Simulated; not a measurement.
# C₃H₁₀BN: a short trajectory

Aim: follow C₃H₁₀BN for 50 steps at constant energy (300 K) and see how far bonds stretch and how energy moves between motion and potential.

The runs use an electronic-structure code, Gaussian basis; BLYP/6-31G*.

**1. The geometry**

The structure was relaxed beforehand with PBE0-D4 in a triple-zeta def2 set.

SMILES `BN(C)CC`, 15 atoms, charge 0, spin multiplicity 1.

Atoms are counted from 1 here; the program's logs count them from 0.

Bond lengths: B1–N2 1.386 Å, B1–H6 1.194 Å, B1–H7 1.198 Å, N2–C3 1.447 Å, N2–C4 1.455 Å, C3–H8 1.096 Å, C3–H9 1.088 Å, C3–H10 1.096 Å, C4–C5 1.510 Å, C4–H11 1.099 Å, C4–H12 1.099 Å, C5–H13 1.092 Å, C5–H14 1.091 Å, C5–H15 1.091 Å. Angles: N2–B1–H6 120.9°, N2–B1–H7 118.0°, H6–B1–H7 121.1°, B1–N2–C3 122.0°, B1–N2–C4 126.5°, C3–N2–C4 111.5°, N2–C3–H8 110.8°, N2–C3–H9 109.9°, N2–C3–H10 110.8°, H8–C3–H9 108.8°, H8–C3–H10 107.5°, H9–C3–H10 108.8°, N2–C4–C5 115.7°, N2–C4–H11 108.0°, N2–C4–H12 108.0°, C5–C4–H11 109.5°, C5–C4–H12 109.4°, H11–C4–H12 105.7° and more.

**2. The run**

in.yaml

```yaml
crystal:
  periodic: [false, false, false]
  atoms:
    - {symbol: B, position_ang: [0.042819, -0.216513, 1.634720]}
    - {symbol: N, position_ang: [0.324847, -0.401819, 0.290684]}
    - {symbol: C, position_ang: [1.258705, -1.409044, -0.165291]}
    - {symbol: C, position_ang: [-0.241112, 0.342989, -0.823162]}
    - {symbol: C, position_ang: [-1.224090, 1.427390, -0.453113]}
    - {symbol: H, position_ang: [-0.730996, 0.619999, 1.989927]}
    - {symbol: H, position_ang: [0.599854, -0.920353, 2.428166]}
    - {symbol: H, position_ang: [2.086154, -0.951255, -0.719853]}
    - {symbol: H, position_ang: [1.664220, -1.950809, 0.686808]}
    - {symbol: H, position_ang: [0.766108, -2.122532, -0.836173]}
    - {symbol: H, position_ang: [-0.724615, -0.373738, -1.501138]}
    - {symbol: H, position_ang: [0.588299, 0.780823, -1.395365]}
    - {symbol: H, position_ang: [-1.575637, 1.914444, -1.365326]}
    - {symbol: H, position_ang: [-0.766427, 2.185544, 0.184337]}
    - {symbol: H, position_ang: [-2.090027, 1.024172, 0.074180]}
basis:
  gaussian: {orbitals: "6-31G*"}
hamiltonian: {xc: {name: BLYP}}
md: {timestep: 1 fs, n_steps: 50, ensemble: nve, temperature: 300, initial_velocities: maxwell_boltzmann, seed: 259}
```

Launch:

```bash
$ dft run in.yaml --threads 4 --pin off --events-out ev --progress --plain --max-ram 10444MiB
```

Log:

```text
Functional definition: BLYP
  name "BLYP"
  cite "Becke, Phys. Rev. A 38, 3098 (1988) doi:10.1103/PhysRevA.38.3098"
  cite "Lee, Yang & Parr, Phys. Rev. B 37, 785 (1988) doi:10.1103/PhysRevB.37.785"
  parameter beta = 0.0042
  parameter a = 0.04918
  parameter b = 0.132
  parameter c = 0.2533
  parameter d = 0.349
  exchange = b88_x(beta = beta)
  correlation = lyp_c(a = a, b = b, c = c, d = d)
1270 factors; their error is unknown
mean field evaluation 1: about -5426.4924 eV, gradient 6.8e1 eV
mean field evaluation 2: about -5403.5348 eV, gradient 1.2e2 eV
mean field evaluation 4: about -5437.8328 eV, gradient 6.3e0 eV
mean field evaluation 8: about -5437.9265 eV, gradient 1.4e-1 eV
mean field evaluation 16: about -5437.8343 eV, gradient 4.4e-4 eV
mean field -5437.83429889 eV, -199.8367245876 hartree, gradient 5.3e-5 eV, S^2 0.000000; 0 other end points of the search recorded, 0 dependent functions left out
the calculation of the forces begins
reference -5437.83460074 eV, -199.8367356806 hartree; 20, 20 occupied and 75, 75 virtual orbitals, 1270 factors
md step     0: t =     0.00 fs  T =   300.0 K  F+E_penalty+E_count = -5437.83429889 eV  E_kin = 0.504114 eV  conserved = -5437.33018489 eV  (28 SCF iters)
these checks for a lower state are left out or cut short: starts, cluster_reference, orbital_swaps, neighbouring_geometries, increment
1270 factors; their error is unknown
mean field -5437.74522746 eV, -199.8334512729 hartree, gradient 1.0e-5 eV, S^2 0.000000; 0 other end points of the search recorded, 0 dependent functions left out
the calculation of the forces begins
reference -5437.74553018 eV, -199.8334623978 hartree; 20, 20 occupied and 75, 75 virtual orbitals, 1270 factors
md step     1: t =     1.00 fs  T =   250.8 K  F+E_penalty+E_count = -5437.74522746 eV  E_kin = 0.421454 eV  conserved = -5437.32377382 eV  (31 SCF iters)
these checks for a lower state are left out or cut short: starts, cluster_reference, orbital_swaps, neighbouring_geometries, increment
1270 factors; their error is unknown
mean field evaluation 32: about -5437.5957 eV, gradient 1.0e-5 eV
mean field -5437.59570588 eV, -199.8279564563 hartree, gradient 1.0e-5 eV, S^2 0.000000; 0 other end points of the search recorded, 0 dependent functions left out
the calculation of the forces begins
reference -5437.59601008 eV, -199.8279676356 hartree; 20, 20 occupied and 75, 75 virtual orbitals, 1270 factors
md step     2: t =     2.00 fs  T =   168.5 K  F+E_penalty+E_count = -5437.59570588 eV  E_kin = 0.283157 eV  conserved = -5437.31254863 eV  (30 SCF iters)
[... from here on, the SCF cycles and remarks between the steps are left out ...]
md step     3: t =     3.00 fs  T =   137.9 K  F+E_penalty+E_count = -5437.54492937 eV  E_kin = 0.231804 eV  conserved = -5437.31312585 eV  (30 SCF iters)
md step     4: t =     4.00 fs  T =   160.2 K  F+E_penalty+E_count = -5437.59015429 eV  E_kin = 0.269231 eV  conserved = -5437.32092336 eV  (31 SCF iters)
md step     5: t =     5.00 fs  T =   175.6 K  F+E_penalty+E_count = -5437.61843896 eV  E_kin = 0.295045 eV  conserved = -5437.32339444 eV  (30 SCF iters)
md step     6: t =     6.00 fs  T =   155.3 K  F+E_penalty+E_count = -5437.58188090 eV  E_kin = 0.260886 eV  conserved = -5437.32099538 eV  (31 SCF iters)
md step     7: t =     7.00 fs  T =   116.6 K  F+E_penalty+E_count = -5437.51269744 eV  E_kin = 0.196004 eV  conserved = -5437.31669364 eV  (30 SCF iters)
md step     8: t =     8.00 fs  T =    99.5 K  F+E_penalty+E_count = -5437.47965600 eV  E_kin = 0.167149 eV  conserved = -5437.31250692 eV  (31 SCF iters)
md step     9: t =     9.00 fs  T =   137.6 K  F+E_penalty+E_count = -5437.54493417 eV  E_kin = 0.231237 eV  conserved = -5437.31369700 eV  (32 SCF iters)
md step    10: t =    10.00 fs  T =   217.3 K  F+E_penalty+E_count = -5437.68707291 eV  E_kin = 0.365226 eV  conserved = -5437.32184737 eV  (31 SCF iters)
md step    11: t =    11.00 fs  T =   272.4 K  F+E_penalty+E_count = -5437.78629278 eV  E_kin = 0.457755 eV  conserved = -5437.32853733 eV  (31 SCF iters)
md step    12: t =    12.00 fs  T =   251.4 K  F+E_penalty+E_count = -5437.74789672 eV  E_kin = 0.422526 eV  conserved = -5437.32537069 eV  (30 SCF iters)
md step    13: t =    13.00 fs  T =   183.5 K  F+E_penalty+E_count = -5437.62356145 eV  E_kin = 0.308377 eV  conserved = -5437.31518450 eV  (31 SCF iters)
md step    14: t =    14.00 fs  T =   147.6 K  F+E_penalty+E_count = -5437.56049125 eV  E_kin = 0.248076 eV  conserved = -5437.31241571 eV  (31 SCF iters)
md step    15: t =    15.00 fs  T =   166.8 K  F+E_penalty+E_count = -5437.59984936 eV  E_kin = 0.280256 eV  conserved = -5437.31959385 eV  (30 SCF iters)
md step    16: t =    16.00 fs  T =   189.0 K  F+E_penalty+E_count = -5437.64129595 eV  E_kin = 0.317514 eV  conserved = -5437.32378161 eV  (30 SCF iters)
md step    17: t =    17.00 fs  T =   173.8 K  F+E_penalty+E_count = -5437.61416807 eV  E_kin = 0.292072 eV  conserved = -5437.32209614 eV  (30 SCF iters)
md step    18: t =    18.00 fs  T =   130.6 K  F+E_penalty+E_count = -5437.53736533 eV  E_kin = 0.219519 eV  conserved = -5437.31784584 eV  (50 SCF iters)
md step    19: t =    19.00 fs  T =    97.6 K  F+E_penalty+E_count = -5437.47742996 eV  E_kin = 0.164087 eV  conserved = -5437.31334320 eV  (32 SCF iters)
md step    20: t =    20.00 fs  T =   112.4 K  F+E_penalty+E_count = -5437.50220132 eV  E_kin = 0.188866 eV  conserved = -5437.31333509 eV  (31 SCF iters)
md step    21: t =    21.00 fs  T =   171.9 K  F+E_penalty+E_count = -5437.60891947 eV  E_kin = 0.288905 eV  conserved = -5437.32001440 eV  (31 SCF iters)
md step    22: t =    22.00 fs  T =   222.1 K  F+E_penalty+E_count = -5437.69965176 eV  E_kin = 0.373234 eV  conserved = -5437.32641775 eV  (31 SCF iters)
md step    23: t =    23.00 fs  T =   212.4 K  F+E_penalty+E_count = -5437.68215569 eV  E_kin = 0.356858 eV  conserved = -5437.32529810 eV  (31 SCF iters)
md step    24: t =    24.00 fs  T =   154.5 K  F+E_penalty+E_count = -5437.57704773 eV  E_kin = 0.259604 eV  conserved = -5437.31744371 eV  (31 SCF iters)
md step    25: t =    25.00 fs  T =   113.0 K  F+E_penalty+E_count = -5437.50235330 eV  E_kin = 0.189939 eV  conserved = -5437.31241395 eV  (31 SCF iters)
md step    26: t =    26.00 fs  T =   126.3 K  F+E_penalty+E_count = -5437.52966699 eV  E_kin = 0.212245 eV  conserved = -5437.31742219 eV  (30 SCF iters)
md step    27: t =    27.00 fs  T =   158.6 K  F+E_penalty+E_count = -5437.58970670 eV  E_kin = 0.266560 eV  conserved = -5437.32314674 eV  (30 SCF iters)
md step    28: t =    28.00 fs  T =   161.4 K  F+E_penalty+E_count = -5437.59385530 eV  E_kin = 0.271139 eV  conserved = -5437.32271659 eV  (30 SCF iters)
md step    29: t =    29.00 fs  T =   132.4 K  F+E_penalty+E_count = -5437.54101856 eV  E_kin = 0.222479 eV  conserved = -5437.31853943 eV  (31 SCF iters)
md step    30: t =    30.00 fs  T =   107.4 K  F+E_penalty+E_count = -5437.49437630 eV  E_kin = 0.180533 eV  conserved = -5437.31384333 eV  (31 SCF iters)
md step    31: t =    31.00 fs  T =   125.6 K  F+E_penalty+E_count = -5437.52454166 eV  E_kin = 0.211096 eV  conserved = -5437.31344519 eV  (32 SCF iters)
md step    32: t =    32.00 fs  T =   188.2 K  F+E_penalty+E_count = -5437.63554059 eV  E_kin = 0.316316 eV  conserved = -5437.31922428 eV  (30 SCF iters)
md step    33: t =    33.00 fs  T =   248.5 K  F+E_penalty+E_count = -5437.74253691 eV  E_kin = 0.417556 eV  conserved = -5437.32498062 eV  (31 SCF iters)
md step    34: t =    34.00 fs  T =   258.5 K  F+E_penalty+E_count = -5437.75976840 eV  E_kin = 0.434430 eV  conserved = -5437.32533837 eV  (30 SCF iters)
md step    35: t =    35.00 fs  T =   215.8 K  F+E_penalty+E_count = -5437.68306023 eV  E_kin = 0.362617 eV  conserved = -5437.32044342 eV  (30 SCF iters)
md step    36: t =    36.00 fs  T =   164.8 K  F+E_penalty+E_count = -5437.59103059 eV  E_kin = 0.276844 eV  conserved = -5437.31418677 eV  (31 SCF iters)
md step    37: t =    37.00 fs  T =   154.4 K  F+E_penalty+E_count = -5437.57468549 eV  E_kin = 0.259453 eV  conserved = -5437.31523216 eV  (31 SCF iters)
md step    38: t =    38.00 fs  T =   176.9 K  F+E_penalty+E_count = -5437.61891784 eV  E_kin = 0.297209 eV  conserved = -5437.32170926 eV  (30 SCF iters)
md step    39: t =    39.00 fs  T =   182.4 K  F+E_penalty+E_count = -5437.63001173 eV  E_kin = 0.306482 eV  conserved = -5437.32352928 eV  (31 SCF iters)
md step    40: t =    40.00 fs  T =   151.4 K  F+E_penalty+E_count = -5437.57436137 eV  E_kin = 0.254383 eV  conserved = -5437.31997876 eV  (30 SCF iters)
md step    41: t =    41.00 fs  T =   111.8 K  F+E_penalty+E_count = -5437.50266849 eV  E_kin = 0.187807 eV  conserved = -5437.31486141 eV  (30 SCF iters)
md step    42: t =    42.00 fs  T =   106.4 K  F+E_penalty+E_count = -5437.49185211 eV  E_kin = 0.178785 eV  conserved = -5437.31306726 eV  (31 SCF iters)
md step    43: t =    43.00 fs  T =   149.3 K  F+E_penalty+E_count = -5437.56797238 eV  E_kin = 0.250814 eV  conserved = -5437.31715821 eV  (30 SCF iters)
md step    44: t =    44.00 fs  T =   207.6 K  F+E_penalty+E_count = -5437.67142138 eV  E_kin = 0.348772 eV  conserved = -5437.32264901 eV  (30 SCF iters)
md step    45: t =    45.00 fs  T =   235.1 K  F+E_penalty+E_count = -5437.71971173 eV  E_kin = 0.394981 eV  conserved = -5437.32473098 eV  (30 SCF iters)
md step    46: t =    46.00 fs  T =   213.3 K  F+E_penalty+E_count = -5437.68095520 eV  E_kin = 0.358372 eV  conserved = -5437.32258306 eV  (30 SCF iters)
md step    47: t =    47.00 fs  T =   164.8 K  F+E_penalty+E_count = -5437.59349190 eV  E_kin = 0.276900 eV  conserved = -5437.31659154 eV  (30 SCF iters)
md step    48: t =    48.00 fs  T =   139.6 K  F+E_penalty+E_count = -5437.54813934 eV  E_kin = 0.234557 eV  conserved = -5437.31358238 eV  (31 SCF iters)
md step    49: t =    49.00 fs  T =   158.7 K  F+E_penalty+E_count = -5437.58561283 eV  E_kin = 0.266730 eV  conserved = -5437.31888240 eV  (31 SCF iters)
these checks for a lower state are left out or cut short: starts, cluster_reference, orbital_swaps, neighbouring_geometries, increment
1270 factors; their error is unknown
mean field -5437.63178271 eV, -199.8292822552 hartree, gradient 1.1e-5 eV, S^2 0.000000; 0 other end points of the search recorded, 0 dependent functions left out
the calculation of the forces begins
reference -5437.63208911 eV, -199.8292935152 hartree; 20, 20 occupied and 75, 75 virtual orbitals, 1270 factors
1270 factors; their error is unknown
mean field evaluation 416: about -5437.6318 eV, gradient 5.7e-3 eV
mean field -5437.63178271 eV, -199.8292822552 hartree, gradient 1.1e-5 eV, S^2 0.000000; 1 other end points of the search recorded, 0 dependent functions left out
the calculation of the forces begins
reference -5437.63208911 eV, -199.8292935152 hartree; 20, 20 occupied and 75, 75 virtual orbitals, 1270 factors
md step    50: t =    50.00 fs  T =   183.5 K  F+E_penalty+E_count = -5437.63178271 eV  E_kin = 0.308267 eV  conserved = -5437.32351568 eV  (50 SCF iters)
Total energy: -5437.63208911 eV, -199.8292935152 hartree
Atom 0 at     0.098456    -0.229929     1.661818 Å, force    -0.130183     0.417589    -0.248553 eV/Å
Atom 1 at     0.334285    -0.363397     0.277352 Å, force     0.486729    -0.974919     2.027413 eV/Å
Atom 2 at     1.208347    -1.457047    -0.147649 Å, force     0.170906    -1.520859    -0.361276 eV/Å
Atom 3 at    -0.181661     0.425421    -0.822527 Å, force     0.721355    -0.080802    -0.520722 eV/Å
Atom 4 at    -1.296979     1.385462    -0.474993 Å, force     0.003853     1.196870    -0.466140 eV/Å
Atom 5 at    -0.652848     0.623408     2.035527 Å, force    -0.038621     0.048234     0.162336 eV/Å
Atom 6 at     0.685522    -0.949506     2.431409 Å, force    -0.136693     0.004613    -0.083236 eV/Å
Atom 7 at     2.028148    -1.055310    -0.773214 Å, force     0.171838    -0.235439     0.097165 eV/Å
Atom 8 at     1.601090    -2.129061     0.684739 Å, force    -0.221687     1.324217    -0.490750 eV/Å
Atom 9 at     0.646961    -2.211620    -0.766313 Å, force     0.100031     0.568697    -0.107758 eV/Å
Atom 10 at    -0.455552    -0.310273    -1.578044 Å, force    -0.534684    -0.139406    -0.611185 eV/Å
Atom 11 at     0.681655     0.979485    -1.276492 Å, force    -0.308437    -0.004208     0.076759 eV/Å
Atom 12 at    -1.670864     1.855412    -1.427059 Å, force     0.280674    -0.161451     0.540827 eV/Å
Atom 13 at    -0.843361     2.203600     0.159513 Å, force    -0.842311    -0.561409    -0.246408 eV/Å
Atom 14 at    -2.171455     0.899485    -0.006926 Å, force     0.277230     0.118272     0.231527 eV/Å
Dipole moment:     0.040609    -0.037392    -0.432440 e Å
```

Wall time 47 s (4 threads of Arm Neoverse V2, shared host).

**3. The trajectory**

Every 4 steps, with energies from the start:

```tsv
time (fs)	T (K)	potential (meV)	conserved (meV)	C4–H11 (Å)
0.0	300	0.0	0.00	1.099
4.0	160	244.1	9.26	1.073
8.0	99	354.6	17.68	1.198
12.0	251	86.4	4.81	1.072
16.0	189	193.0	6.40	1.098
20.0	112	332.1	16.85	1.193
24.0	154	257.3	12.74	1.049
28.0	161	240.4	7.47	1.125
32.0	188	198.8	10.96	1.182
36.0	165	243.3	16.00	1.037
40.0	151	259.9	10.21	1.151
44.0	208	162.9	7.54	1.165
48.0	140	286.2	16.60	1.035
```

Positions (Å) and forces (eV/Å) at 50.0 fs:

```xyz
15

B     0.098   -0.230    1.662   -0.130    0.418   -0.249
N     0.334   -0.363    0.277    0.487   -0.975    2.027
C     1.208   -1.457   -0.148    0.171   -1.521   -0.361
C    -0.182    0.425   -0.823    0.721   -0.081   -0.521
C    -1.297    1.385   -0.475    0.004    1.197   -0.466
H    -0.653    0.623    2.036   -0.039    0.048    0.162
H     0.686   -0.950    2.431   -0.137    0.005   -0.083
H     2.028   -1.055   -0.773    0.172   -0.235    0.097
H     1.601   -2.129    0.685   -0.222    1.324   -0.491
H     0.647   -2.212   -0.766    0.100    0.569   -0.108
H    -0.456   -0.310   -1.578   -0.535   -0.139   -0.611
H     0.682    0.979   -1.276   -0.308   -0.004    0.077
H    -1.671    1.855   -1.427    0.281   -0.161    0.541
H    -0.843    2.204    0.160   -0.842   -0.561   -0.246
H    -2.171    0.899   -0.007    0.277    0.118    0.232
```

**4. What came out**

| quantity | value |
| --- | --- |
| length | 50 steps of 1.0 fs |
| temperature, first and last frame | 300, 183 K |
| temperature, second half | mean 167 K, from 106 to 259 K |
| swing of the potential | 357 meV |
| largest change of the conserved energy | 17.77 meV |
| range of C4–H11 | 1.032 to 1.198 Å |

The temperature starts at 300 K and ranges from 98 to 300 K; in so small a system it swings widely. The conserved energy moves by 17.77 meV, 5.0 % of the potential's swing. C4–H11 swings most, by 0.17 Å; no bond breaks. A run of 50 fs gives no averages.
